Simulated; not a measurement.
# BN: a point defect seen from the nuclei (Bi on a B site)

Wanted: the field gradients around Bi on a B site in BN, cell charge 0, before and after the neighbours move. The cell is a supercell built from a computed entry of the Materials Project. Planned: a single point, then a relaxation, then a check of xc_grid with width with method.

Method: DFT, PBE, plane-wave PAW, default files, scalar-relativistic, as far as a step names no other.

### 1 The structure to begin with

The structure is cubic, space group F-43m (No. 216). The conventional cell has a = 10.878 Å, b = 10.878 Å, c = 10.878 Å, α = 90.00°, β = 90.00°, γ = 90.00°. Bi (site symmetry -43m) has 4 N at 1.57 Å as nearest neighbours. B (site symmetry m) has 4 N at 1.57 Å as nearest neighbours. B (site symmetry 3m) has 4 N at 1.57 Å as nearest neighbours. B (site symmetry 2mm) has 4 N at 1.57 Å as nearest neighbours. N (site symmetry 3m) has 1 Bi at 1.57 Å and 3 B at 1.57 Å as nearest neighbours. N (site symmetry 2mm) has 4 B at 1.57 Å as nearest neighbours. N (site symmetry m) has 4 B at 1.57 Å as nearest neighbours. Only part of the 10 independent sites is listed.

Coordinates:

```xyz
54
Lattice="0.0000 5.4390 5.4390 5.4390 0.0000 5.4390 5.4390 5.4390 0.0000" Properties=species:S:1:pos:R:3 pbc="T T T"
Bi    0.0000    0.0000    0.0000
B     1.8130    1.8130    0.0000
B     3.6260    3.6260    0.0000
B     1.8130    0.0000    1.8130
B     3.6260    1.8130    1.8130
B     5.4390    3.6260    1.8130
B     3.6260    0.0000    3.6260
B     5.4390    1.8130    3.6260
B     7.2520    3.6260    3.6260
B     0.0000    1.8130    1.8130
B     1.8130    3.6260    1.8130
B     3.6260    5.4390    1.8130
B     1.8130    1.8130    3.6260
B     3.6260    3.6260    3.6260
B     5.4390    5.4390    3.6260
B     3.6260    1.8130    5.4390
B     5.4390    3.6260    5.4390
B     7.2520    5.4390    5.4390
B     0.0000    3.6260    3.6260
B     1.8130    5.4390    3.6260
B     3.6260    7.2520    3.6260
B     1.8130    3.6260    5.4390
B     3.6260    5.4390    5.4390
B     5.4390    7.2520    5.4390
B     3.6260    3.6260    7.2520
B     5.4390    5.4390    7.2520
B     7.2520    7.2520    7.2520
N     0.9065    0.9065    0.9065
N     2.7195    2.7195    0.9065
N     4.5325    4.5325    0.9065
N     2.7195    0.9065    2.7195
N     4.5325    2.7195    2.7195
N     6.3455    4.5325    2.7195
N     4.5325    0.9065    4.5325
N     6.3455    2.7195    4.5325
N     8.1585    4.5325    4.5325
N     0.9065    2.7195    2.7195
N     2.7195    4.5325    2.7195
N     4.5325    6.3455    2.7195
N     2.7195    2.7195    4.5325
N     4.5325    4.5325    4.5325
N     6.3455    6.3455    4.5325
N     4.5325    2.7195    6.3455
N     6.3455    4.5325    6.3455
N     8.1585    6.3455    6.3455
N     0.9065    4.5325    4.5325
N     2.7195    6.3455    4.5325
N     4.5325    8.1585    4.5325
N     2.7195    4.5325    6.3455
N     4.5325    6.3455    6.3455
N     6.3455    8.1585    6.3455
N     4.5325    4.5325    8.1585
N     6.3455    6.3455    8.1585
N     8.1585    8.1585    8.1585
```

Atom 1 of the input is the impurity.

### 2 Single point at the given positions

input.yaml reads:

```yaml
crystal:
  lattice:
    - [0.0, 5.439003, 5.439003]
    - [5.439003, 0.0, 5.439003]
    - [5.439003, 5.439003, 0.0]
  atoms:
    - { symbol: Bi, position: [0.0, 0.0, 0.0] }
    - { symbol: B, position: [0.0, 0.0, 0.3333333333] }
    - { symbol: B, position: [0.0, 0.0, 0.6666666667] }
    - { symbol: B, position: [0.0, 0.3333333333, 0.0] }
    - { symbol: B, position: [0.0, 0.3333333333, 0.3333333333] }
    - { symbol: B, position: [0.0, 0.3333333333, 0.6666666667] }
    - { symbol: B, position: [0.0, 0.6666666667, 0.0] }
    - { symbol: B, position: [0.0, 0.6666666667, 0.3333333333] }
    - { symbol: B, position: [0.0, 0.6666666667, 0.6666666667] }
    - { symbol: B, position: [0.3333333333, 0.0, 0.0] }
    - { symbol: B, position: [0.3333333333, 0.0, 0.3333333333] }
    - { symbol: B, position: [0.3333333333, 0.0, 0.6666666667] }
    - { symbol: B, position: [0.3333333333, 0.3333333333, 0.0] }
    - { symbol: B, position: [0.3333333333, 0.3333333333, 0.3333333333] }
    - { symbol: B, position: [0.3333333333, 0.3333333333, 0.6666666667] }
    - { symbol: B, position: [0.3333333333, 0.6666666667, 0.0] }
    - { symbol: B, position: [0.3333333333, 0.6666666667, 0.3333333333] }
    - { symbol: B, position: [0.3333333333, 0.6666666667, 0.6666666667] }
    - { symbol: B, position: [0.6666666667, 0.0, 0.0] }
    - { symbol: B, position: [0.6666666667, 0.0, 0.3333333333] }
    - { symbol: B, position: [0.6666666667, 0.0, 0.6666666667] }
    - { symbol: B, position: [0.6666666667, 0.3333333333, 0.0] }
    - { symbol: B, position: [0.6666666667, 0.3333333333, 0.3333333333] }
    - { symbol: B, position: [0.6666666667, 0.3333333333, 0.6666666667] }
    - { symbol: B, position: [0.6666666667, 0.6666666667, 0.0] }
    - { symbol: B, position: [0.6666666667, 0.6666666667, 0.3333333333] }
    - { symbol: B, position: [0.6666666667, 0.6666666667, 0.6666666667] }
    - { symbol: "N", position: [0.0833333333, 0.0833333333, 0.0833333333] }
    - { symbol: "N", position: [0.0833333333, 0.0833333333, 0.4166666667] }
    - { symbol: "N", position: [0.0833333333, 0.0833333333, 0.75] }
    - { symbol: "N", position: [0.0833333333, 0.4166666667, 0.0833333333] }
    - { symbol: "N", position: [0.0833333333, 0.4166666667, 0.4166666667] }
    - { symbol: "N", position: [0.0833333333, 0.4166666667, 0.75] }
    - { symbol: "N", position: [0.0833333333, 0.75, 0.0833333333] }
    - { symbol: "N", position: [0.0833333333, 0.75, 0.4166666667] }
    - { symbol: "N", position: [0.0833333333, 0.75, 0.75] }
    - { symbol: "N", position: [0.4166666667, 0.0833333333, 0.0833333333] }
    - { symbol: "N", position: [0.4166666667, 0.0833333333, 0.4166666667] }
    - { symbol: "N", position: [0.4166666667, 0.0833333333, 0.75] }
    - { symbol: "N", position: [0.4166666667, 0.4166666667, 0.0833333333] }
    - { symbol: "N", position: [0.4166666667, 0.4166666667, 0.4166666667] }
    - { symbol: "N", position: [0.4166666667, 0.4166666667, 0.75] }
    - { symbol: "N", position: [0.4166666667, 0.75, 0.0833333333] }
    - { symbol: "N", position: [0.4166666667, 0.75, 0.4166666667] }
    - { symbol: "N", position: [0.4166666667, 0.75, 0.75] }
    - { symbol: "N", position: [0.75, 0.0833333333, 0.0833333333] }
    - { symbol: "N", position: [0.75, 0.0833333333, 0.4166666667] }
    - { symbol: "N", position: [0.75, 0.0833333333, 0.75] }
    - { symbol: "N", position: [0.75, 0.4166666667, 0.0833333333] }
    - { symbol: "N", position: [0.75, 0.4166666667, 0.4166666667] }
    - { symbol: "N", position: [0.75, 0.4166666667, 0.75] }
    - { symbol: "N", position: [0.75, 0.75, 0.0833333333] }
    - { symbol: "N", position: [0.75, 0.75, 0.4166666667] }
    - { symbol: "N", position: [0.75, 0.75, 0.75] }
kpoints:
  mp_grid: { grid: [3, 3, 3] }
scf:
  occupations: { method: fermi_dirac, width: 0.01 }
hamiltonian:
  xc: pbe
  pseudopotentials: { kind: paw }
output:
  forces: true
  stress: true
  populations: true
  efg:
    quadrupole_moments_barn: { Bi: -0.516, B: 0.04059, "N": 0.02044 }
    contact_densities: true
```

On the command line:

```
dft run input.yaml --threads 1 --pin off --max-ram 3072MiB --backend cpu --events-out ev --progress --plain --runs-dir out
```

The program printed:

```text
Warning: RAYON_NUM_THREADS=1 ignored (pool sized by the plan → 1); use --threads N
Bi: output.efg is read without spin–orbit coupling, which moves field gradients at and beside such atoms by some per cent and up to a factor of two; PAW files take it under magnetization.noncollinear and magnetization.spin_orbit
Engine: dft, x86_64-unknown-linux-gnu
Pseudopotentials: kind: paw
Pseudopotential: Bi, paw, valence charge 15, recommended cutoff 420 eV (normal), Bi.paw
Pseudopotential: B, paw, valence charge 3, recommended cutoff 420 eV (normal), B.paw
Pseudopotential: N, paw, valence charge 5, recommended cutoff 420 eV (normal), N.paw
Functional definition: PBE
  parameter kappa = 0.804
  parameter beta = 0.06672455060314922
  exchange = pbe_x(kappa = kappa, mu = beta*pi^2/3)
  correlation = pbe_c(beta = beta)
Crystal: 54 atoms, lattice volume = 321.801 Å³
Basis set: ecut = 420 eV, 6231 PW (Γ), exchange–correlation on 108×108×108 points (8 copies of the dense FFT grid, shifted against one another)
Bands: 168, of which v1, the nominal top of the filled ones, is band 114 counted from 1 (113 counted from 0)
Symmetry: 24 space group operations
Space group: F-43m (ITA 216), of the structure as read, at distance tolerance 6.9e-5 Å
k-points: 4 of 27 (time reversal used)
Non-local potential: Bi, projectors of the file, l = 0: 2, l = 1: 2, l = 2: 2, l = 3: 2
Non-local potential: B, projectors of the file, l = 0: 2, l = 1: 2, l = 2: 1
Non-local potential: N, projectors of the file, l = 0: 2, l = 1: 2, l = 2: 1
PAW form: soft (Blöchl's): semilocal exchange-correlation on the pseudo side does not see the compensation charge
PAW one-centre angular grid: Bi, 590 points (default); XC on 64 Gauss nodes
PAW one-centre angular grid: B, 110 points (default); XC on 64 Gauss nodes
PAW one-centre angular grid: N, 110 points (default); XC on 64 Gauss nodes
Initial density: superposition of atomic densities (neutral atoms: chi_scale 0, normalization atom), corrected by the library's trained network
Initial wavefunctions: pseudopotential atomic-orbital guess
Functional: x = pbe(κ = 0.804, μ = 0.2195149727645171), c = pbe(β = 0.06672455060314922)
SCF iter   1: F=—  HF=-26839.240353 eV  |F-HF|=—  |Δ(HF+E_count)|=         —  Δρ=1.06e-2  dr2=7.28e-1  ethr=1.77e-3  ⟨swp⟩=8.5  Hψ=3438  notcnv=0  defer=64
preconditioner: auto → Resta (q_TF=auto, 2.576 Å⁻¹)  ε∞=4.0  [insulator: Δε(μ)=0.330 eV  Ē_g=17.825 eV  σ=0.010 eV  W_gap=1.00  n_scr=88 (ndim 8)  ℏωp=30.8 eV  f_vac=0.000  D(μ)=0.00/eV (n_scr^D=0)  ε∞_Penn≈4.0]
SCF iter   2: F=—  HF=-26839.093453 eV  |F-HF|=—  |Δ(HF+E_count)|=   1.47e-1  Δρ=5.08e-3  dr2=1.03e-1  ethr=3.19e-4  ⟨swp⟩=3.2  Hψ=1229  notcnv=0  defer=185
SCF iter   3: F=—  HF=-26839.076930 eV  |F-HF|=—  |Δ(HF+E_count)|=   1.65e-2  Δρ=1.68e-3  dr2=8.76e-3  ethr=4.53e-5  ⟨swp⟩=3.0  Hψ=1003  notcnv=0  defer=185
[... 2 lines left out ...]
SCF iter   6: F=—  HF=-26839.076426 eV  |F-HF|=—  |Δ(HF+E_count)|=   1.01e-4  Δρ=4.13e-5  dr2=4.13e-6  ethr=1.54e-8  ⟨swp⟩=2.0  Hψ=1105  notcnv=0  defer=185
SCF iter   7: F=—  HF=-26839.076425 eV  |F-HF|=—  |Δ(HF+E_count)|=   5.89e-7  Δρ=9.22e-6  dr2=1.81e-7  ethr=1.81e-9  ⟨swp⟩=2.0  Hψ=933  notcnv=0  defer=185
SCF iter   8: F=-26839.076425 eV  HF=-26839.076425 eV  |F-HF|=1.02e-9  |Δ(HF+E_count)|=   3.39e-8  Δρ=1.76e-6  dr2=6.53e-9  ethr=4.39e-11  ⟨swp⟩=18.2  Hψ=4606  notcnv=0
SCF 1 converged in 8 iterations: F = -26839.076425 eV  dr2 = 6.53e-9
SCF converged after 8 iterations
Free energy (F): -26839.076425 eV
Harris-Foulkes:  -26839.076425 eV  (|F-HF|=1.02e-9)
Internal energy: -26839.076425 eV  (E = F + TS)
E sigma→0 (E₀):  -26839.076425 eV
Fermi energy:    17.501168 eV
--- Per-component energies (eV) ---
[... 14 lines left out ...]
--- Forces (eV/Å), atoms counted from 1 ---
  atom   1  Bi     0.00000000    -0.00000000     0.00000000
  atom   2  B      1.36322800     1.36322800    -0.38636150
  atom   3  B     -1.36322800    -1.36322800    -0.38636150
  atom   4  B      1.36322800    -0.38636150     1.36322800
  atom   5  B      0.00665998    -0.00665998    -0.00665998
  atom   6  B      0.38636150    -1.36322800     1.36322800
[... 48 lines left out ...]
  max |Σ_I F_I| component: 6.30e-15 eV/Å
--- Stress (GPa, compression-positive) ---
       45.745857      -0.000000      -0.000000
        0.000000      45.745857       0.000000
       -0.000000       0.000000      45.745857
  P = ⅓ Tr σ = 45.7459 GPa (457.459 kbar)
--- PAW observables at the nuclei: V_zz in 10²¹ V/m², potentials from the cell's mean, atoms counted from 1 ---
  atom   1  Bi V_zz =    -0.000000   η = 0.0000   by run symmetry: forbidden   C_q = +0.0000 MHz
            electrostatic potential = -17833.052060 V   contact ρ = 17905385.987359 e/Å³
  atom   2  B  V_zz =    +0.497945   η = 0.2874   by run symmetry: allowed   C_q = +0.4887 MHz
            electrostatic potential = -328.716625 V   contact ρ = 485.842223 e/Å³
  atom   3  B  V_zz =    +0.497945   η = 0.2874   by run symmetry: allowed   C_q = +0.4887 MHz
            electrostatic potential = -328.716625 V   contact ρ = 485.842223 e/Å³
  atom   4  B  V_zz =    +0.497945   η = 0.2874   by run symmetry: allowed   C_q = +0.4887 MHz
            electrostatic potential = -328.716625 V   contact ρ = 485.842223 e/Å³
  atom   5  B  V_zz =    -0.085943   η = 0.0000   by run symmetry: allowed   C_q = -0.0843 MHz
            electrostatic potential = -329.255256 V   contact ρ = 485.820956 e/Å³
  atom   6  B  V_zz =    +0.497945   η = 0.2874   by run symmetry: allowed   C_q = +0.4887 MHz
            electrostatic potential = -328.716625 V   contact ρ = 485.842223 e/Å³
  atom   7  B  V_zz =    +0.497945   η = 0.2874   by run symmetry: allowed   C_q = +0.4887 MHz
            electrostatic potential = -328.716625 V   contact ρ = 485.842223 e/Å³
  atom   8  B  V_zz =    +0.497945   η = 0.2874   by run symmetry: allowed   C_q = +0.4887 MHz
            electrostatic potential = -328.716625 V   contact ρ = 485.842223 e/Å³
  atom   9  B  V_zz =    -0.279960   η = 0.0000   by run symmetry: allowed   C_q = -0.2748 MHz
            electrostatic potential = -329.037215 V   contact ρ = 485.812261 e/Å³
  atom  10  B  V_zz =    +0.497945   η = 0.2874   by run symmetry: allowed   C_q = +0.4887 MHz
            electrostatic potential = -328.716625 V   contact ρ = 485.842223 e/Å³
  atom  11  B  V_zz =    -0.085943   η = 0.0000   by run symmetry: allowed   C_q = -0.0843 MHz
            electrostatic potential = -329.255256 V   contact ρ = 485.820956 e/Å³
  atom  12  B  V_zz =    +0.497945   η = 0.2874   by run symmetry: allowed   C_q = +0.4887 MHz
            electrostatic potential = -328.716625 V   contact ρ = 485.842223 e/Å³
  atom  13  B  V_zz =    -0.085943   η = 0.0000   by run symmetry: allowed   C_q = -0.0843 MHz
            electrostatic potential = -329.255256 V   contact ρ = 485.820956 e/Å³
  atom  14  B  V_zz =    -0.085943   η = 0.0000   by run symmetry: allowed   C_q = -0.0843 MHz
            electrostatic potential = -329.255256 V   contact ρ = 485.820956 e/Å³
  atom  15  B  V_zz =    +0.108989   η = 0.7283   by run symmetry: allowed   C_q = +0.1070 MHz
            electrostatic potential = -329.194303 V   contact ρ = 485.835153 e/Å³
  atom  16  B  V_zz =    +0.497945   η = 0.2874   by run symmetry: allowed   C_q = +0.4887 MHz
            electrostatic potential = -328.716625 V   contact ρ = 485.842223 e/Å³
  atom  17  B  V_zz =    +0.108989   η = 0.7283   by run symmetry: allowed   C_q = +0.1070 MHz
            electrostatic potential = -329.194303 V   contact ρ = 485.835153 e/Å³
  atom  18  B  V_zz =    +0.108989   η = 0.7283   by run symmetry: allowed   C_q = +0.1070 MHz
            electrostatic potential = -329.194303 V   contact ρ = 485.835153 e/Å³
  atom  19  B  V_zz =    +0.497945   η = 0.2874   by run symmetry: allowed   C_q = +0.4887 MHz
            electrostatic potential = -328.716625 V   contact ρ = 485.842223 e/Å³
  atom  20  B  V_zz =    +0.497945   η = 0.2874   by run symmetry: allowed   C_q = +0.4887 MHz
            electrostatic potential = -328.716625 V   contact ρ = 485.842223 e/Å³
  atom  21  B  V_zz =    -0.279960   η = 0.0000   by run symmetry: allowed   C_q = -0.2748 MHz
            electrostatic potential = -329.037215 V   contact ρ = 485.812261 e/Å³
  atom  22  B  V_zz =    +0.497945   η = 0.2874   by run symmetry: allowed   C_q = +0.4887 MHz
            electrostatic potential = -328.716625 V   contact ρ = 485.842223 e/Å³
  atom  23  B  V_zz =    +0.108989   η = 0.7283   by run symmetry: allowed   C_q = +0.1070 MHz
            electrostatic potential = -329.194303 V   contact ρ = 485.835153 e/Å³
  atom  24  B  V_zz =    +0.108989   η = 0.7283   by run symmetry: allowed   C_q = +0.1070 MHz
            electrostatic potential = -329.194303 V   contact ρ = 485.835153 e/Å³
  atom  25  B  V_zz =    -0.279960   η = 0.0000   by run symmetry: allowed   C_q = -0.2748 MHz
            electrostatic potential = -329.037215 V   contact ρ = 485.812261 e/Å³
  atom  26  B  V_zz =    +0.108989   η = 0.7283   by run symmetry: allowed   C_q = +0.1070 MHz
            electrostatic potential = -329.194303 V   contact ρ = 485.835153 e/Å³
  atom  27  B  V_zz =    -0.279960   η = 0.0000   by run symmetry: allowed   C_q = -0.2748 MHz
            electrostatic potential = -329.037215 V   contact ρ = 485.812261 e/Å³
  atom  28  N  V_zz =    -0.626684   η = 0.0000   by run symmetry: allowed   C_q = -0.3097 MHz
            electrostatic potential = -519.239221 V   contact ρ = 1412.910370 e/Å³
  atom  29  N  V_zz =    +0.433006   η = 0.4891   by run symmetry: allowed   C_q = +0.2140 MHz
            electrostatic potential = -519.404844 V   contact ρ = 1411.685382 e/Å³
  atom  30  N  V_zz =    -0.626684   η = 0.0000   by run symmetry: allowed   C_q = -0.3097 MHz
            electrostatic potential = -519.239221 V   contact ρ = 1412.910370 e/Å³
  atom  31  N  V_zz =    +0.433006   η = 0.4891   by run symmetry: allowed   C_q = +0.2140 MHz
            electrostatic potential = -519.404844 V   contact ρ = 1411.685382 e/Å³
  atom  32  N  V_zz =    +0.433006   η = 0.4891   by run symmetry: allowed   C_q = +0.2140 MHz
            electrostatic potential = -519.404844 V   contact ρ = 1411.685382 e/Å³
  atom  33  N  V_zz =    -0.590276   η = 0.8631   by run symmetry: allowed   C_q = -0.2917 MHz
            electrostatic potential = -519.180083 V   contact ρ = 1411.691444 e/Å³
  atom  34  N  V_zz =    -0.626684   η = 0.0000   by run symmetry: allowed   C_q = -0.3097 MHz
            electrostatic potential = -519.239221 V   contact ρ = 1412.910370 e/Å³
  atom  35  N  V_zz =    -0.590276   η = 0.8631   by run symmetry: allowed   C_q = -0.2917 MHz
            electrostatic potential = -519.180083 V   contact ρ = 1411.691444 e/Å³
  atom  36  N  V_zz =    -0.590276   η = 0.8631   by run symmetry: allowed   C_q = -0.2917 MHz
            electrostatic potential = -519.180083 V   contact ρ = 1411.691444 e/Å³
  atom  37  N  V_zz =    +0.433006   η = 0.4891   by run symmetry: allowed   C_q = +0.2140 MHz
            electrostatic potential = -519.404844 V   contact ρ = 1411.685382 e/Å³
  atom  38  N  V_zz =    +0.433006   η = 0.4891   by run symmetry: allowed   C_q = +0.2140 MHz
            electrostatic potential = -519.404844 V   contact ρ = 1411.685382 e/Å³
  atom  39  N  V_zz =    -0.590276   η = 0.8631   by run symmetry: allowed   C_q = -0.2917 MHz
            electrostatic potential = -519.180083 V   contact ρ = 1411.691444 e/Å³
  atom  40  N  V_zz =    +0.433006   η = 0.4891   by run symmetry: allowed   C_q = +0.2140 MHz
            electrostatic potential = -519.404844 V   contact ρ = 1411.685382 e/Å³
  atom  41  N  V_zz =    -0.108506   η = 0.0000   by run symmetry: allowed   C_q = -0.0536 MHz
            electrostatic potential = -519.560314 V   contact ρ = 1411.599682 e/Å³
  atom  42  N  V_zz =    -0.108506   η = 0.0000   by run symmetry: allowed   C_q = -0.0536 MHz
            electrostatic potential = -519.560314 V   contact ρ = 1411.599682 e/Å³
  atom  43  N  V_zz =    -0.590276   η = 0.8631   by run symmetry: allowed   C_q = -0.2917 MHz
            electrostatic potential = -519.180083 V   contact ρ = 1411.691444 e/Å³
  atom  44  N  V_zz =    -0.108506   η = 0.0000   by run symmetry: allowed   C_q = -0.0536 MHz
            electrostatic potential = -519.560314 V   contact ρ = 1411.599682 e/Å³
  atom  45  N  V_zz =    -0.590276   η = 0.8631   by run symmetry: allowed   C_q = -0.2917 MHz
            electrostatic potential = -519.180083 V   contact ρ = 1411.691444 e/Å³
  atom  46  N  V_zz =    -0.626684   η = 0.0000   by run symmetry: allowed   C_q = -0.3097 MHz
            electrostatic potential = -519.239221 V   contact ρ = 1412.910370 e/Å³
  atom  47  N  V_zz =    -0.590276   η = 0.8631   by run symmetry: allowed   C_q = -0.2917 MHz
            electrostatic potential = -519.180083 V   contact ρ = 1411.691444 e/Å³
  atom  48  N  V_zz =    -0.590276   η = 0.8631   by run symmetry: allowed   C_q = -0.2917 MHz
            electrostatic potential = -519.180083 V   contact ρ = 1411.691444 e/Å³
  atom  49  N  V_zz =    -0.590276   η = 0.8631   by run symmetry: allowed   C_q = -0.2917 MHz
            electrostatic potential = -519.180083 V   contact ρ = 1411.691444 e/Å³
  atom  50  N  V_zz =    -0.108506   η = 0.0000   by run symmetry: allowed   C_q = -0.0536 MHz
            electrostatic potential = -519.560314 V   contact ρ = 1411.599682 e/Å³
  atom  51  N  V_zz =    -0.590276   η = 0.8631   by run symmetry: allowed   C_q = -0.2917 MHz
            electrostatic potential = -519.180083 V   contact ρ = 1411.691444 e/Å³
  atom  52  N  V_zz =    -0.590276   η = 0.8631   by run symmetry: allowed   C_q = -0.2917 MHz
            electrostatic potential = -519.180083 V   contact ρ = 1411.691444 e/Å³
  atom  53  N  V_zz =    -0.590276   η = 0.8631   by run symmetry: allowed   C_q = -0.2917 MHz
            electrostatic potential = -519.180083 V   contact ρ = 1411.691444 e/Å³
  atom  54  N  V_zz =    -0.000000   η = 0.0000   by run symmetry: forbidden   C_q = -0.0000 MHz
            electrostatic potential = -519.577658 V   contact ρ = 1412.183113 e/Å³
--- Band table (eV) ---
[... 4 lines left out ...]
--- Löwdin populations: 54 sites ---
  site symbol       q [e]
[... 54 lines left out ...]
  spilling = 0.004969 (of n_electrons = 228.000000)
```

It took 23 s on 1 thread of Intel Xeon 6975P-C (Granite Rapids), shared host; peak memory 0.79 GiB.

At the end: gap on the mesh 0.49 eV, largest force 35.607 eV/Å, pressure 45.7 GPa.

The printed gradients, by site:

| site | atoms | distance from the defect (Å) | V_zz (10²¹ V/m²) | η | C_Q (MHz) |
| --- | --- | --- | --- | --- | --- |
| Bi | 1 | 0.00 | 0.00 | – | 0 (²⁰⁹Bi) |
| N28 | 28, 30, 34, 46 | 1.57 | -0.63 | 0.00 | -0.310 (¹⁴N) |
| B2 | 2, 3, 4, 6, … | 2.56 | 0.50 | 0.29 | 0.489 (¹¹B) |
| N33 | 33, 35, 36, 39, … | 3.01 | -0.59 | 0.86 | -0.292 (¹⁴N) |
| B15 | 15, 17, 18, 23, … | 3.63 | 0.11 | 0.73 | 0.107 (¹¹B) |
| N29 | 29, 31, 32, 37, … | 3.95 | 0.43 | 0.49 | 0.214 (¹⁴N) |
| B5 | 5, 11, 13, 14 | 4.44 | -0.086 | 0.00 | -0.084 (¹¹B) |
| B9 | 9, 21, 25, 27 | 4.44 | -0.28 | 0.00 | -0.275 (¹¹B) |
| N41 | 41, 42, 44, 50 | 4.71 | -0.11 | 0.00 | -0.054 (¹⁴N) |
| N54 | 54 | 4.71 | 0.00 | – | 0 (¹⁴N) |

C_Q = eQV_zz/h, which is 24.18 MHz for Q = 1 b and V_zz = 10²¹ V/m²; η = (V_xx − V_yy)/V_zz. Q values from Pyykkö, Mol. Phys. 116, 1328 (2018).

Direction of the V_zz axis (Cartesian unit vector):

| site | atom | x | y | z |
| --- | --- | --- | --- | --- |
| B2 | 2 | -0.55 | -0.55 | 0.63 |
| B5 | 5 | -0.58 | 0.58 | 0.58 |
| B9 | 9 | 0.58 | -0.58 | -0.58 |
| B15 | 15 | -0.71 | 0.71 | 0.00 |
| N28 | 28 | 0.58 | 0.58 | 0.58 |
| N29 | 29 | 0.71 | 0.71 | 0.00 |
| N33 | 33 | -0.66 | 0.66 | 0.37 |
| N41 | 41 | 0.58 | 0.58 | 0.58 |

(Part 1 of 3 ends here.)
